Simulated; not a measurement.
# MnAs2O6: a trial structure relaxed, part 2 of 2

Aim: relax MnAs2O6 from this start, structure listed in a database for this formula (P-31m, No. 162), and see where it ends.

DFT PBEsol, scalar-relativistic, plane waves, PAW. Earlier steps stand in the parts before.

### Step 4. Second relaxation, mesh chosen anew

Contents of input.yaml:

```yaml
crystal:
  lattice:
    - [4.8232773754, 0.0, 0.0]
    - [-2.4116386877, 4.1770807365, 0.0]
    - [0.0, 0.0, 4.6534124941]
  atoms:
    - { symbol: Mn, position: [0.0, 0.0, 0.0], spin: 4.6 }
    - { symbol: As, position: [0.6666666667, 0.3333333333, 0.5] }
    - { symbol: As, position: [0.3333333333, 0.6666666667, 0.5] }
    - { symbol: O, position: [0.0, 0.3664102155, 0.7205935071] }
    - { symbol: O, position: [0.6335897845, 0.6335897845, 0.7205935071] }
    - { symbol: O, position: [0.3664102155, 0.0, 0.7205935071] }
    - { symbol: O, position: [0.3664102155, 0.3664102155, 0.2794064929] }
    - { symbol: O, position: [0.6335897845, 0.0, 0.2794064929] }
    - { symbol: O, position: [0.0, 0.6335897845, 0.2794064929] }
basis:
  ecutwfc: 420
kpoints:
  mp_grid: { grid: [12, 12, 8] }
hamiltonian:
  xc: pbesol
scf:
  occupations: { method: gaussian, width: 0.02 }
output:
  forces: true
  stress: true
  eigenvalues: true
  populations: true
magnetization:
  spin_polarized: true
relax:
  adjacent_minimum: "off"
  f_tol: 0.01
  max_steps: 80
  cell: { stress_tol: 0.05 }
```

The run is started by

```console
> dft run input.yaml --threads 1 --pin off --max-ram 2560MiB --backend cpu --events-out ev --progress --plain --runs-dir out
```

Standard output:

```text
Warning: RAYON_NUM_THREADS=1 ignored (pool sized by the plan → 1); use --threads N
Engine: dft, aarch64-unknown-linux-gnu
Pseudopotentials: kind: paw
Pseudopotential: Mn, paw, valence charge 15, recommended cutoff 420 eV (normal), Mn.paw
Pseudopotential: As, paw, valence charge 15, recommended cutoff 420 eV (normal), As.paw
Pseudopotential: O, paw, valence charge 6, recommended cutoff 420 eV (normal), O.paw
Functional definition: PBEsol
  exchange = pbesol_x
  correlation = pbesol_c
Crystal: 9 atoms, lattice volume = 93.753 Å³
Basis set: ecut = 420 eV, 1803 PW (Γ), exchange–correlation on 72×72×64 points (8 copies of the dense FFT grid, shifted against one another)
Bands: 52, of which v1, the nominal top of the filled ones, is band 41 counted from 1 (40 counted from 0)
Symmetry: 12 space group operations
Space group: P-31m (ITA 162), of the structure as read, at distance tolerance 4.5e-5 Å
Magnetic group: BNS 162.73 (UNI 1303), of the structure as read, at distance tolerance 4.5e-5 Å
k-points: 131 of 1152
Non-local potential: Mn, projectors of the file, l = 0: 3, l = 1: 2, l = 2: 3, l = 3: 1
Non-local potential: As, projectors of the file, l = 0: 2, l = 1: 2, l = 2: 3, l = 3: 1
Non-local potential: O, projectors of the file, l = 0: 2, l = 1: 2, l = 2: 1
PAW form: soft (Blöchl's): semilocal exchange-correlation on the pseudo side does not see the compensation charge
PAW frozen core: Mn, regenerated for the run's functional, and the local potential with it (the file was generated under x = pbe(κ = 0.804, μ = 0.2195149727645171), c = pbe(β = 0.06672455060314922))
PAW frozen core: As, regenerated for the run's functional, and the local potential with it (the file was generated under x = pbe(κ = 0.804, μ = 0.2195149727645171), c = pbe(β = 0.06672455060314922))
PAW frozen core: O, regenerated for the run's functional, and the local potential with it (the file was generated under x = pbe(κ = 0.804, μ = 0.2195149727645171), c = pbe(β = 0.06672455060314922))
PAW one-centre angular grid: Mn, 590 points (default); XC on 64 Gauss nodes
PAW one-centre angular grid: As, 590 points (default); XC on 64 Gauss nodes
PAW one-centre angular grid: O, 110 points (default); XC on 64 Gauss nodes
Initial density: superposition of atomic densities (chi_scale 0.1, normalization cell, long waves kept (reshape's long-wave potential 0.05 eV rms))
Starting moments: Σ|m| = 4.6 μB on 1 of 9 sites
Initial wavefunctions: pseudopotential atomic-orbital guess
Functional: x = pbesol(κ = 0.804, μ = 0.12345679012345678), c = pbesol(β = 0.046)
SCF iter   1: F=—  HF=-16860.474282 eV  |F-HF|=—  |Δ(HF+E_count)|=         —  Δρ=8.90e-2 (↑8.90e-2 ↓5.96e-2)  dr2=2.07e1  dr2_m=3.49e-1  M=5.000 μB ∫|m|=5.000 μB  β_m=0.30  ethr=3.10e-3  ⟨swp⟩=6.1  Hψ=47005  notcnv=0  defer=2
Mixer restart at iter 1: flushing history
preconditioner: auto → Resta (q_TF=auto, 2.663 Å⁻¹)  ε∞=5.0  [insulator: Δε(μ)=0.698 eV  Ē_g=14.020 eV  σ=0.020 eV  W_gap=1.00  n_scr=26 (ndim 8)  ℏωp=27.9 eV  f_vac=0.010  D(μ)=0.00/eV (n_scr^D=0)  ε∞_Penn≈5.0]
spin=Collinear: Resta preconditioning applied to the charge; magnetization (m = ρ↑ − ρ↓) channel mixes plain (no charge-response kernel on spin).
SCF iter   2: F=—  HF=-16857.721857 eV  |F-HF|=—  |Δ(HF+E_count)|=    2.75e0  Δρ=4.55e-2 (↑4.55e-2 ↓2.93e-2)  dr2=5.13e0  dr2_m=1.58e-1  M=5.000 μB ∫|m|=5.001 μB  β_m=0.42  ethr=3.10e-3  ⟨swp⟩=3.0  Hψ=29140  notcnv=0  defer=1415
SCF iter   3: F=—  HF=-16856.685816 eV  |F-HF|=—  |Δ(HF+E_count)|=    1.04e0  Δρ=1.49e-2 (↑1.49e-2 ↓1.41e-2)  dr2=6.59e-1  dr2_m=6.69e-3  M=5.000 μB ∫|m|=5.004 μB  β_m=0.54  ethr=3.10e-3  ⟨swp⟩=3.1  Hψ=24031  notcnv=0  defer=1318
SCF iter   4: F=—  HF=-16856.520740 eV  |F-HF|=—  |Δ(HF+E_count)|=   1.65e-1  Δρ=5.32e-3 (↑5.32e-3 ↓4.52e-3)  dr2=5.34e-2  dr2_m=1.22e-3  M=5.000 μB ∫|m|=5.007 μB  β_m=0.64  ethr=8.13e-4  ⟨swp⟩=2.6  Hψ=18881  notcnv=0  defer=1299
SCF iter   5: F=—  HF=-16856.544055 eV  |F-HF|=—  |Δ(HF+E_count)|=         —  Δρ=2.22e-3 (↑2.06e-3 ↓2.22e-3)  dr2=1.26e-2  dr2_m=3.54e-4  M=5.000 μB ∫|m|=5.007 μB  β_m=0.64  ethr=6.59e-5  ⟨swp⟩=3.2  Hψ=25440  notcnv=0  defer=1300
Mixer restart at iter 5: flushing history
SCF iter   6: F=—  HF=-16856.547995 eV  |F-HF|=—  |Δ(HF+E_count)|=   3.94e-3  Δρ=1.03e-3 (↑7.30e-4 ↓1.03e-3)  dr2=1.87e-3  dr2_m=3.29e-4  M=5.000 μB ∫|m|=5.007 μB  β_m=0.79  ethr=1.56e-5  ⟨swp⟩=2.2  Hψ=25695  notcnv=0  defer=1300
SCF iter   7: F=—  HF=-16856.549010 eV  |F-HF|=—  |Δ(HF+E_count)|=   1.02e-3  Δρ=6.12e-4 (↑6.12e-4 ↓3.77e-4)  dr2=7.48e-4  dr2_m=2.04e-5  M=5.000 μB ∫|m|=5.007 μB  β_m=0.72  ethr=2.31e-6  ⟨swp⟩=2.0  Hψ=25453  notcnv=0  defer=1300
SCF iter   8: F=—  HF=-16856.548997 eV  |F-HF|=—  |Δ(HF+E_count)|=   1.37e-5  Δρ=1.69e-4 (↑1.69e-4 ↓1.13e-4)  dr2=6.76e-5  dr2_m=1.73e-6  M=5.000 μB ∫|m|=5.007 μB  β_m=0.86  ethr=9.24e-7  ⟨swp⟩=2.0  Hψ=25423  notcnv=0  defer=1300
SCF iter   9: F=—  HF=-16856.549068 eV  |F-HF|=—  |Δ(HF+E_count)|=   7.14e-5  Δρ=9.17e-5 (↑9.17e-5 ↓4.91e-5)  dr2=1.20e-5  dr2_m=8.26e-7  M=5.000 μB ∫|m|=5.007 μB  β_m=0.86  ethr=8.35e-8  ⟨swp⟩=2.0  Hψ=24890  notcnv=0  defer=1300
SCF iter  10: F=—  HF=-16856.549071 eV  |F-HF|=—  |Δ(HF+E_count)|=   2.72e-6  Δρ=2.57e-5 (↑2.52e-5 ↓2.57e-5)  dr2=2.31e-6  dr2_m=1.26e-8  M=5.000 μB ∫|m|=5.007 μB  β_m=0.78  ethr=1.49e-8  ⟨swp⟩=2.0  Hψ=23973  notcnv=0  defer=1300
SCF iter  11: F=—  HF=-16856.549071 eV  |F-HF|=—  |Δ(HF+E_count)|=   2.45e-7  Δρ=4.82e-6 (↑4.43e-6 ↓4.82e-6)  dr2=8.20e-8  dr2_m=3.00e-9  M=5.000 μB ∫|m|=5.007 μB  β_m=0.89  ethr=2.85e-9  ⟨swp⟩=2.0  Hψ=22780  notcnv=0  defer=1300
SCF iter  12: F=-16856.549071 eV  HF=-16856.549071 eV  |F-HF|=9.17e-10  |Δ(HF+E_count)|=   1.10e-7  Δρ=1.04e-6 (↑1.04e-6 ↓9.58e-7)  dr2=2.76e-9  dr2_m=2.48e-10  M=5.000 μB ∫|m|=5.007 μB  ethr=1.01e-10  ⟨swp⟩=9.4  Hψ=61893  notcnv=0
SCF 1 converged in 12 iterations: F = -16856.549071 eV  dr2 = 2.76e-9
relax step   1: F+E_penalty+E_count = -16856.54907121 eV  Δ(F+E_penalty+E_count) = +0.000e0 eV  max|allowed force component| = 4.379e-4 eV/Å  Δτ_max = 0.0000 Å  P = +0.002 GPa  Ω = 93.753 Å³  (12 SCF iters, dr2 threshold 1.00e-7 eV, accepted)
Initial density: handed on by an earlier stage of this run
Starting moments: Σ|m| = 4.6 μB on 1 of 9 sites; this step starts from the density that it was given
Initial wavefunctions: pseudopotential atomic-orbital guess (no wavefunctions were taken with the density)
iter 1 solved again at ethr=1.05e-7 eV; its pass at ethr=3.10e-3 eV (dr2=8.54e-5 eV) is discarded
SCF iter   1: F=—  HF=-16856.549071 eV  |F-HF|=—  |Δ(HF+E_count)|=         —  Δρ=1.22e-6 (↑1.22e-6 ↓8.67e-7)  dr2=2.53e-9  dr2_m=2.83e-10  M=5.000 μB ∫|m|=5.007 μB  β_m=0.65  ethr=1.05e-7  ⟨swp⟩=3.2  Hψ=87713  notcnv=0
eigensolver tolerance schedule: the retry pair's looser diagonalisation over-reported the residual by 33830.67 of it (diagonalisation noise at an unbounded share of the residual, at the tolerance the schedule requests for it); recorded, not acted on — ethr = c·dr2/N_el stays at c = 1.0e-1
preconditioner: auto → Resta (q_TF=auto, 2.663 Å⁻¹)  ε∞=4.8  [insulator: Δε(μ)=0.555 eV  Ē_g=14.399 eV  σ=0.020 eV  W_gap=1.00  n_scr=26 (ndim 8)  ℏωp=27.9 eV  f_vac=0.045  D(μ)=0.00/eV (n_scr^D=0)  ε∞_Penn≈4.8]
spin=Collinear: Resta preconditioning applied to the charge; magnetization (m = ρ↑ − ρ↓) channel mixes plain (no charge-response kernel on spin).
SCF iter   2: F=—  HF=-16856.549071 eV  |F-HF|=—  |Δ(HF+E_count)|=   1.36e-7  Δρ=4.91e-7 (↑4.26e-7 ↓4.91e-7)  dr2=1.10e-9  dr2_m=1.39e-11  M=5.000 μB ∫|m|=5.007 μB  β_m=0.63  ethr=3.12e-12  ⟨swp⟩=3.3  Hψ=33729  notcnv=0
SCF iter   3: F=—  HF=-16856.549071 eV  |F-HF|=—  |Δ(HF+E_count)|=  4.87e-10  Δρ=3.27e-7 (↑3.27e-7 ↓2.61e-7)  dr2=3.13e-10  dr2_m=1.68e-11  M=5.000 μB ∫|m|=5.007 μB  β_m=0.82  ethr=1.36e-12  ⟨swp⟩=2.5  Hψ=22423  notcnv=0
SCF iter   4: F=-16856.549071 eV  HF=-16856.549071 eV  |F-HF|=7.28e-12  |Δ(HF+E_count)|=  1.96e-10  Δρ=7.45e-8 (↑7.45e-8 ↓5.80e-8)  dr2=8.98e-12  dr2_m=1.33e-12  M=5.000 μB ∫|m|=5.007 μB  ethr=1.00e-12  ⟨swp⟩=3.0  Hψ=51239  notcnv=0
SCF 2 converged in 4 iterations: F = -16856.549071 eV  dr2 = 8.98e-12
relax step   2: F+E_penalty+E_count = -16856.54907121 eV  Δ(F+E_penalty+E_count) = -7.058e-10 eV  max|allowed force component| = 4.483e-4 eV/Å  Δτ_max = 0.0000 Å  P = +0.002 GPa  Ω = 93.753 Å³  stress off target by 1.01e-2 GPa  SCF on the basis re-selected at this cell (its energy is not comparable with the rows above)  (4 SCF iters)
basis re-selected at this cell: Δ(F+E_penalty+E_count) = -7.058e-10 eV, ΔP = +0.000 GPa vs the last step (what re-selecting the basis moved, of the pressure what is left beyond the Pulay correction that the steps carried, after the strain that the cell walked since its last selection, with what the two solves' SCF thresholds leave and, on support functions, any second-order correction that the steps lacked; it is no measure of the basis error at this ecutwfc). This SCF's stress stands 1.01e-2 GPa from its target on what of the cell is left free (relax.cell.stress_tol is 5.00e-2 GPa) and its largest allowed force component is 4.48e-4 eV/Å (relax.f_tol is 1.00e-2 eV/Å): within both
SCF converged after 4 iterations
Magnetization: 5.0000 μB (43.0000 up, 38.0000 down)
Absolute magnetization: 5.0035 μB (∫|ρ↑−ρ↓|, with the PAW one-centre terms)
Spin contamination: 0.0051 ħ² per cell (⟨S²⟩ above its minimum at these occupations)
Per-site moments (μB) at R_I (Å): [(4.179111341031396, 0.9050447551922342), (0.012654558312736259, 0.7614586790472376), (0.012654558312736462, 0.7614586790472377), (0.03337983146726314, 0.7614586790472376), (0.0333798314672628, 0.761458679047238), (0.03337983146726285, 0.7614586790472377), (0.0333798314672629, 0.7614586790472381), (0.03337983146726283, 0.7614586790472381), (0.03337983146726287, 0.7614586790472381)]
Free energy (F): -16856.549071 eV
Harris-Foulkes:  -16856.549071 eV  (|F-HF|=7.28e-12)
Internal energy: -16856.549071 eV  (E = F + TS)
E sigma→0 (E₀):  -16856.549071 eV
Fermi energy:    11.029343 eV
--- Per-component energies (eV) ---
  E_band       = -785.332801
  E_kinetic    = 1559.601540
  E_local      = -7750.271264  (includes V_loc(G=0)·N_el)
  E_nonlocal   = -774.452214
  E_hartree    = 3563.438321
  E_xc         = -701.259706
  E_vxc        = -857.495092  (∫ρ·V_xc dr)
  E_paw        = -5795.713269  (= ΣΔE_a)
  E_vpaw       = -89.607111  (= ΣTr[D̂ρ^β])
  E_aug_tail   = 0.014629  (compensation charges beyond the density's cutoff)
  E_ewald      = -6960.221342
  E_core_change = 2.314235  (= ΣΔE_core)
  E_smearing   = -0.000000  (= −TS)
  E_closure    = 0.000000  (closes the sum)
  Σ components = -16856.549071   (vs F -16856.549071, Δ=0.00e0)
--- Forces (eV/Å), atoms counted from 1 ---
  atom   1  Mn     0.00000000     0.00000000     0.00000000
  atom   2  As     0.00000000     0.00000000     0.00000000
  atom   3  As     0.00000000    -0.00000000    -0.00000000
  atom   4  O      0.00017889    -0.00030985     0.00044834
  atom   5  O      0.00017889     0.00030985     0.00044834
  atom   6  O     -0.00035778     0.00000000     0.00044834
  atom   7  O     -0.00017889    -0.00030985    -0.00044834
  atom   8  O      0.00035778    -0.00000000    -0.00044834
  atom   9  O     -0.00017889     0.00030985    -0.00044834
  max |Σ_I F_I| component: 1.56e-17 eV/Å
--- Stress (GPa, compression-positive) ---
       -0.002002      -0.000000       0.000000
       -0.000000      -0.002002      -0.000000
        0.000000      -0.000000       0.010056
  P = ⅓ Tr σ = 0.0020 GPa (0.020 kbar)
--- Band table (eV; the first three rows and the last of 262) ---
  k-point 0 ↑: bands = ["-69.9453", "-38.8497", "-38.8497", "-38.7854", "-27.3496", "-27.3496", "-27.3354", "-27.3354", "-27.2871", "-27.2737", "-27.2737", "-27.2643", "-27.2643", "-27.2514", "-12.5679", "-9.2151", "-9.2151", "-9.0949", "-7.9528", "-7.9528", "-3.0062", "0.5474", "2.3826", "2.5407", "2.5407", "3.6114", "3.6114", "5.3653", "6.0021", "6.0021", "6.0992", "6.6638", "6.6638", "7.5000", "7.5000", "7.8533", "7.8533", "8.2205", "9.2491", "9.2491", "9.2516", "10.0762", "10.0762", "11.3065", "13.4764", "15.8777", "17.6221", "18.7605", "18.7605", "19.5722", "19.5722", "20.9467"]
  k-point 1 ↑: bands = ["-69.9453", "-38.8497", "-38.8497", "-38.7854", "-27.3496", "-27.3496", "-27.3354", "-27.3354", "-27.2871", "-27.2737", "-27.2737", "-27.2643", "-27.2643", "-27.2514", "-12.5488", "-9.2042", "-9.2042", "-9.1423", "-7.9646", "-7.9646", "-2.9942", "0.6782", "2.3402", "2.5331", "2.5331", "3.5573", "3.5573", "5.4320", "5.9705", "6.0311", "6.0311", "6.6479", "6.6479", "7.5429", "7.5429", "7.8904", "7.8904", "7.9548", "9.2154", "9.2154", "9.2789", "10.1732", "10.1732", "11.5494", "13.5799", "15.7948", "17.7391", "18.6608", "18.6608", "19.4166", "19.4166", "20.9200"]
  k-point 2 ↑: bands = ["-69.9453", "-38.8497", "-38.8497", "-38.7855", "-27.3497", "-27.3497", "-27.3354", "-27.3354", "-27.2871", "-27.2737", "-27.2737", "-27.2643", "-27.2643", "-27.2513", "-12.5013", "-9.2570", "-9.1771", "-9.1771", "-7.9940", "-7.9940", "-2.9648", "1.0212", "2.2385", "2.5179", "2.5179", "3.4324", "3.4324", "5.5609", "5.6838", "6.0336", "6.0336", "6.6952", "6.6952", "7.4157", "7.6118", "7.6118", "8.0060", "8.0060", "9.1186", "9.1186", "9.3012", "10.4096", "10.4096", "12.0687", "13.8332", "15.5924", "18.0561", "18.4460", "18.4460", "19.0418", "19.0418", "20.3085"]
  k-point 130 ↓: bands = ["-65.0275", "-34.0200", "-34.0200", "-33.9515", "-27.3737", "-27.3339", "-27.3339", "-27.2913", "-27.2874", "-27.2758", "-27.2758", "-27.2471", "-27.2471", "-27.2376", "-11.1456", "-11.1456", "-9.5742", "-8.4308", "-8.4308", "-7.7645", "-0.3823", "-0.3823", "2.7587", "2.7587", "3.3567", "4.1816", "4.1816", "4.4379", "4.9523", "5.7282", "6.7815", "6.7815", "6.9984", "7.3058", "7.3058", "8.0344", "8.0344", "8.2975", "12.3222", "12.3222", "13.1975", "14.2097", "14.2097", "14.5540", "14.5540", "16.9903", "16.9903", "18.1198", "19.3533", "19.6141", "19.6941", "19.6941"]
--- Relaxed structure (1 steps of the walk, 1 accepted, 1 SCFs on fresh bases) ---
  F+E_penalty+E_count = -16856.54907121 eV   max|allowed force component| = 4.483e-4 eV/Å   (the final SCF, on the basis selected at the relaxed cell)
  cell:  # Å, volume = 93.7533 Å³
    - [4.823277375345075, 0.0, 0.0]
    - [-2.4116386876725375, 4.177080736547566, 0.0]
    - [0.0, 0.0, 4.6534124941]
  atoms:
    - { symbol: Mn, position: [0.0, 0.0, 0.0] }
    - { symbol: As, position: [0.6666666666666667, 0.3333333333333333, 0.5000000000000001] }
    - { symbol: As, position: [0.3333333333333333, 0.6666666666666667, 0.5000000000000001] }
    - { symbol: O, position: [2.7755575615628914e-17, 0.3664102155000001, 0.7205935071] }
    - { symbol: O, position: [0.6335897845, 0.6335897845, 0.7205935071] }
    - { symbol: O, position: [0.3664102155, 0.0, 0.7205935071] }
    - { symbol: O, position: [0.3664102155000001, 0.3664102155000001, 0.2794064929] }
    - { symbol: O, position: [0.6335897845000001, 0.0, 0.2794064929] }
    - { symbol: O, position: [-5.551115123125783e-17, 0.6335897845, 0.2794064929] }
--- Löwdin populations: 9 sites ---
  site symbol       q [e]    m [muB]
     0     Mn     13.6693     4.6570
     1     As     13.1727     0.0205
     2     As     13.1727     0.0205
     3      O      6.7419     0.0459
     4      O      6.7419     0.0459
     5      O      6.7419     0.0459
     6      O      6.7419     0.0459
     7      O      6.7419     0.0459
     8      O      6.7419     0.0459
  spilling = 0.006589 (of n_electrons = 81.000000)
```

It took 4.1 min on 1 thread of Arm Neoverse V1, shared host; peak memory 1 GiB.

The steps of the relaxation:

```
step  energy from step 1 (eV/cell)  largest force component (eV/Å)  pressure (GPa)  volume (Å³)
   1                        0.0000                          0.0004            0.00        93.75
   2                        0.0000                          0.0004            0.00        93.75
```

Step 1 is the start. Step 2 repeats the geometry before it on a plane-wave basis chosen anew for that cell, so its energy need not be comparable with the rows above.

|  | before | after | change |
| --- | --- | --- | --- |
| a (Å) | 4.823 | 4.823 | 0.0 % |
| b (Å) | 4.823 | 4.823 | 0.0 % |
| c (Å) | 4.653 | 4.653 | 0.0 % |
| volume (Å³/atom) | 10.42 | 10.42 | 0.0 % |
| shortest distance (Å) | 1.846 | 1.846 | 0.0 % |
| space group (0.01 Å) | P-31m | P-31m | same |

The run keeps the 12 symmetry operations of the start, so it could not have lowered the symmetry.

Per atom:

```csv
atom,moment in the atom's sphere (μB),Löwdin electrons
Mn1,4.18,13.67
As2,0.01,13.17
As3,0.01,13.17
O4,0.03,6.74
O5,0.03,6.74
O6,0.03,6.74
O7,0.03,6.74
O8,0.03,6.74
O9,0.03,6.74
```

The Löwdin counts miss 0.53 of the 81 electrons, which the atomic orbitals do not span, so they are no charges.

### Step 5. The same system, input altered

Edit input.yaml of step 4 so:

```diff
@@ -2,3 +2,3 @@
   lattice:
-    - [4.8232773754, 0.0, 0.0]
+    - [4.8232773753, 0.0, 0.0]
     - [-2.4116386877, 4.1770807365, 0.0]
@@ -16,3 +16,3 @@
 basis:
-  ecutwfc: 420
+  ecutwfc: 30
 kpoints:
@@ -23,13 +23,8 @@
   occupations: { method: gaussian, width: 0.02 }
+  max_iter: 50
 output:
   forces: true
+  eigenvalues: true
   stress: true
-  eigenvalues: true
-  populations: true
 magnetization:
   spin_polarized: true
-relax:
-  adjacent_minimum: "off"
-  f_tol: 0.01
-  max_steps: 80
-  cell: { stress_tol: 0.05 }
```

The run is started by

```console
> dft run input.yaml --threads 1 --pin off --max-ram 2560MiB --backend cpu --events-out ev --progress --plain --runs-dir out
```

Standard output:

```text
Error: inconsistent input (basis.ecutwfc, kpoints): the smallest per-k basis holds n_pw = 28 plane waves (k-point 1, counted from 0 among those solved) but the deck needs at least 43 band(s) per channel, and no run solves more bands than the smallest per-k basis has plane waves; raise basis.ecutwfc until the smallest per-k basis, which caps the automatic band count, holds at least 43 plane waves
```

Wall time 0.28 s (1 thread of Arm Neoverse V1, shared host); peak memory 0.08 GiB.

### Step 6. What went wrong

The run ended at the input check. It says: «inconsistent input (basis.ecutwfc, kpoints): the smallest per-k basis holds n_pw = 28 plane waves (k-point 1, counted from 0 among those solved) but the deck needs at least 43 band(s) per channel ...»

In the input, basis.ecutwfc is 30. With so few plane waves the basis is incomplete by a wide margin. At this value the smallest basis holds 28 plane waves, fewer than the 43 bands to be solved.

The cure: set basis.ecutwfc to 420.

### Step 7. Results

The summary covers parts 1 to 2. Changes of volume or cell count from the first structure of part 1.

Formation energies count from the elements, computed with the same settings in runs not shown here.

```
                          quantity                                                                       value
                              cell  a = 4.823 Å, b = 4.823 Å, c = 4.653 Å, α = 90.00°, β = 90.00°, γ = 120.00°
                       space group                                                             P-31m (No. 162)
                            volume                                                               10.42 Å³/atom
                   gap on the mesh                                                                     0.55 eV
formation energy from the elements                                                              -1.332 eV/atom
                    largest moment                                                                     4.18 μB
```

The space group stayed P-31m, and from the first guess the volume went from 10.44 to 10.42 Å³/atom. With -1.33 eV/atom it lies under the elements, which doesn't yet make it stable against other compounds of them.

These are semilocal Kohn-Sham gaps, which aren't the measured quantity. Such gaps usually fall short of the measured ones.
